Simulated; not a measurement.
## Molecular dynamics of Mg7Si8O24

input.yaml

```yaml
accuracy: low
crystal:
  lattice:
    - [0.0, 6.9003, 4.7786]
    - [4.9293, 0.0, 4.7786]
    - [4.9293, 6.9003, 0.0]
  atoms:
    - { symbol: Mg, position: [0.5896, 0.396, 0.6604] }
    - { symbol: Mg, position: [0.9104, 0.104, 0.8396] }
    - { symbol: Mg, position: [0.396, 0.0896, 0.354] }
    - { symbol: Si, position: [0.75, 0.25, 0.25] }
    - { symbol: Si, position: [0.0, 0.0, 0.5] }
    - { symbol: Si, position: [0.25, 0.25, 0.75] }
    - { symbol: Si, position: [0.5, 0.0, 0.0] }
    - { symbol: O, position: [0.9421, 0.1594, 0.3079] }
    - { symbol: O, position: [0.5579, 0.3406, 0.1921] }
    - { symbol: O, position: [0.6594, 0.9421, 0.0906] }
    - { symbol: O, position: [0.8406, 0.5579, 0.4094] }
    - { symbol: O, position: [0.22515, 0.47105, 0.82725] }
    - { symbol: O, position: [0.07725, 0.22655, 0.47515] }
    - { symbol: O, position: [0.47105, 0.72515, 0.47655] }
    - { symbol: O, position: [0.22655, 0.57725, 0.22105] }
    - { symbol: O, position: [0.27485, 0.02895, 0.67275] }
    - { symbol: O, position: [0.42275, 0.27345, 0.02485] }
    - { symbol: O, position: [0.02895, 0.77485, 0.02345] }
    - { symbol: O, position: [0.27345, 0.92275, 0.27895] }
    - { symbol: Mg, position: [0.0896, 0.896, 0.1604] }
    - { symbol: Mg, position: [0.4104, 0.604, 0.3396] }
    - { symbol: Mg, position: [0.896, 0.5896, 0.854] }
    - { symbol: Mg, position: [0.604, 0.9104, 0.646] }
    - { symbol: Si, position: [0.25, 0.75, 0.75] }
    - { symbol: Si, position: [0.5, 0.5, 0.0] }
    - { symbol: Si, position: [0.75, 0.75, 0.25] }
    - { symbol: Si, position: [0.0, 0.5, 0.5] }
    - { symbol: O, position: [0.4421, 0.6594, 0.8079] }
    - { symbol: O, position: [0.0579, 0.8406, 0.6921] }
    - { symbol: O, position: [0.1594, 0.4421, 0.5906] }
    - { symbol: O, position: [0.3406, 0.0579, 0.9094] }
    - { symbol: O, position: [0.72515, 0.97105, 0.32725] }
    - { symbol: O, position: [0.57725, 0.72655, 0.97515] }
    - { symbol: O, position: [0.97105, 0.22515, 0.97655] }
    - { symbol: O, position: [0.72655, 0.07725, 0.72105] }
    - { symbol: O, position: [0.77485, 0.52895, 0.17275] }
    - { symbol: O, position: [0.92275, 0.77345, 0.52485] }
    - { symbol: O, position: [0.52895, 0.27485, 0.52345] }
    - { symbol: O, position: [0.77345, 0.42275, 0.77895] }
basis:
  ecutwfc: 420.0
kpoints:
  mp_grid: { grid: [2, 2, 2] }
hamiltonian:
  xc: pbe
  dispersion: d3bj
scf:
  occupations: { method: fermi_dirac, width: 0.05 }
  lower_state_search: "off"
md:
  timestep: 1
  n_steps: 180
  ensemble: nvt_nose_hoover
  temperature: 500.0
  initial_velocities: maxwell_boltzmann
  seed: 330833
  nose_hoover: { tau: 50.0, chain_length: 3 }
```

Launched with:

```bash
$ dft run input.yaml --threads 2 --pin off --max-ram 5120MiB --backend cpu --events-out ev --progress --plain --runs-dir out
```

It starts from an unrelaxed structure (largest force component 1.57 eV/Å).

Output, in part (step lines):

```
md step     0: t =     0.00 fs  T =   500.0 K  F+E_penalty+E_count = -32216.76556371 eV  E_kin = 2.455940 eV  conserved = -32214.30962373 eV  (12 SCF iters)
md step     1: t =     1.00 fs  T =   496.7 K  F+E_penalty+E_count = -32216.74941417 eV  E_kin = 2.439835 eV  conserved = -32214.30958106 eV  (9 SCF iters)
md step     2: t =     2.00 fs  T =   489.2 K  F+E_penalty+E_count = -32216.71241043 eV  E_kin = 2.402924 eV  conserved = -32214.30950397 eV  (9 SCF iters)
md step     3: t =     3.00 fs  T =   477.7 K  F+E_penalty+E_count = -32216.65574172 eV  E_kin = 2.346424 eV  conserved = -32214.30939412 eV  (9 SCF iters)
md step     4: t =     4.00 fs  T =   462.6 K  F+E_penalty+E_count = -32216.58112670 eV  E_kin = 2.272090 eV  conserved = -32214.30925457 eV  (9 SCF iters)
md step     5: t =     5.00 fs  T =   444.3 K  F+E_penalty+E_count = -32216.49075987 eV  E_kin = 2.182160 eV  conserved = -32214.30908868 eV  (5 SCF iters)
md step     6: t =     6.00 fs  T =   423.3 K  F+E_penalty+E_count = -32216.38725489 eV  E_kin = 2.079294 eV  conserved = -32214.30889993 eV  (4 SCF iters)
md step     7: t =     7.00 fs  T =   400.4 K  F+E_penalty+E_count = -32216.27358190 eV  E_kin = 1.966504 eV  conserved = -32214.30869375 eV  (4 SCF iters)
[... lines left out ...]
```

The steps, from the saved trajectory:

```csv
time (fs),T (K),potential energy less start (eV),conserved less start (meV/atom)
0.0,500,0.000,0.00
6.0,423,0.378,0.02
12.0,279,1.095,0.05
18.0,199,1.512,0.06
24.0,217,1.458,0.04
30.0,273,1.245,0.03
36.0,312,1.142,0.03
42.0,314,1.231,0.04
48.0,306,1.360,0.05
54.0,323,1.351,0.05
60.0,373,1.178,0.05
66.0,417,1.036,0.04
72.0,426,1.060,0.05
78.0,429,1.109,0.05
84.0,432,1.161,0.05
90.0,418,1.295,0.05
96.0,375,1.575,0.06
102.0,324,1.888,0.08
108.0,333,1.919,0.08
114.0,398,1.688,0.06
120.0,463,1.475,0.05
126.0,466,1.568,0.06
132.0,419,1.896,0.08
138.0,419,1.984,0.09
144.0,488,1.735,0.07
150.0,530,1.628,0.05
156.0,477,1.972,0.09
162.0,454,2.157,0.11
168.0,540,1.812,0.08
174.0,610,1.545,0.05
180.0,536,1.972,0.08
```

All steps were run. The conserved energy stayed within 0.11 meV per atom of its start (net change 0.079 meV per atom), so the integration is sound. A run of 0.18 ps of so small a system gives no equilibrium averages. Limits of this set-up: coarse k mesh, low accuracy level.

Mean squared displacements from the first frame to the last, about the centre of mass: Mg 0.02 Å², Si 0.01 Å², O 0.02 Å².

Last frame:

```xyz
39
Lattice="0.0000 6.9003 4.7786 4.9293 0.0000 4.7786 4.9293 6.9003 0.0000" Properties=species:S:1:pos:R:3
Mg 5.230 8.611 4.646
Mg 4.720 12.072 4.931
Mg 2.264 5.184 2.249
Si 2.378 6.904 4.764
Si 2.468 3.493 -0.050
Si 4.937 6.952 2.398
Si 0.046 3.426 2.447
O 2.189 8.623 5.189
O 2.612 5.161 4.328
O 5.099 5.155 7.610
O 4.903 8.530 6.613
O 6.325 7.300 3.431
O 3.542 3.850 1.405
O 5.994 6.448 5.782
O 3.980 3.157 3.853
O 3.473 6.606 1.414
O 1.317 3.015 3.480
O 4.034 0.328 3.807
O 6.046 3.823 5.827
Mg 5.146 1.743 4.729
Mg 4.811 5.160 4.841
Mg 7.118 12.165 7.146
Mg 7.470 8.550 7.187
Si 7.479 7.009 4.660
Si 2.486 3.506 4.778
Si 4.805 6.884 7.122
Si 4.842 3.301 2.486
O 7.285 8.652 5.265
O 7.627 5.242 4.233
O 5.057 5.276 2.873
O 4.653 8.626 2.002
O 6.379 7.039 8.032
O 8.485 10.812 6.145
O 5.911 13.417 5.598
O 3.874 10.058 3.787
O 3.433 6.439 6.245
O 6.349 10.023 8.110
O 3.896 7.176 3.890
O 5.973 10.708 5.945
```

The run took 16 min on 2 threads of Intel(R) Xeon(R) 6975P-C (Granite Rapids), on a shared host, peak memory 1.3 GiB.
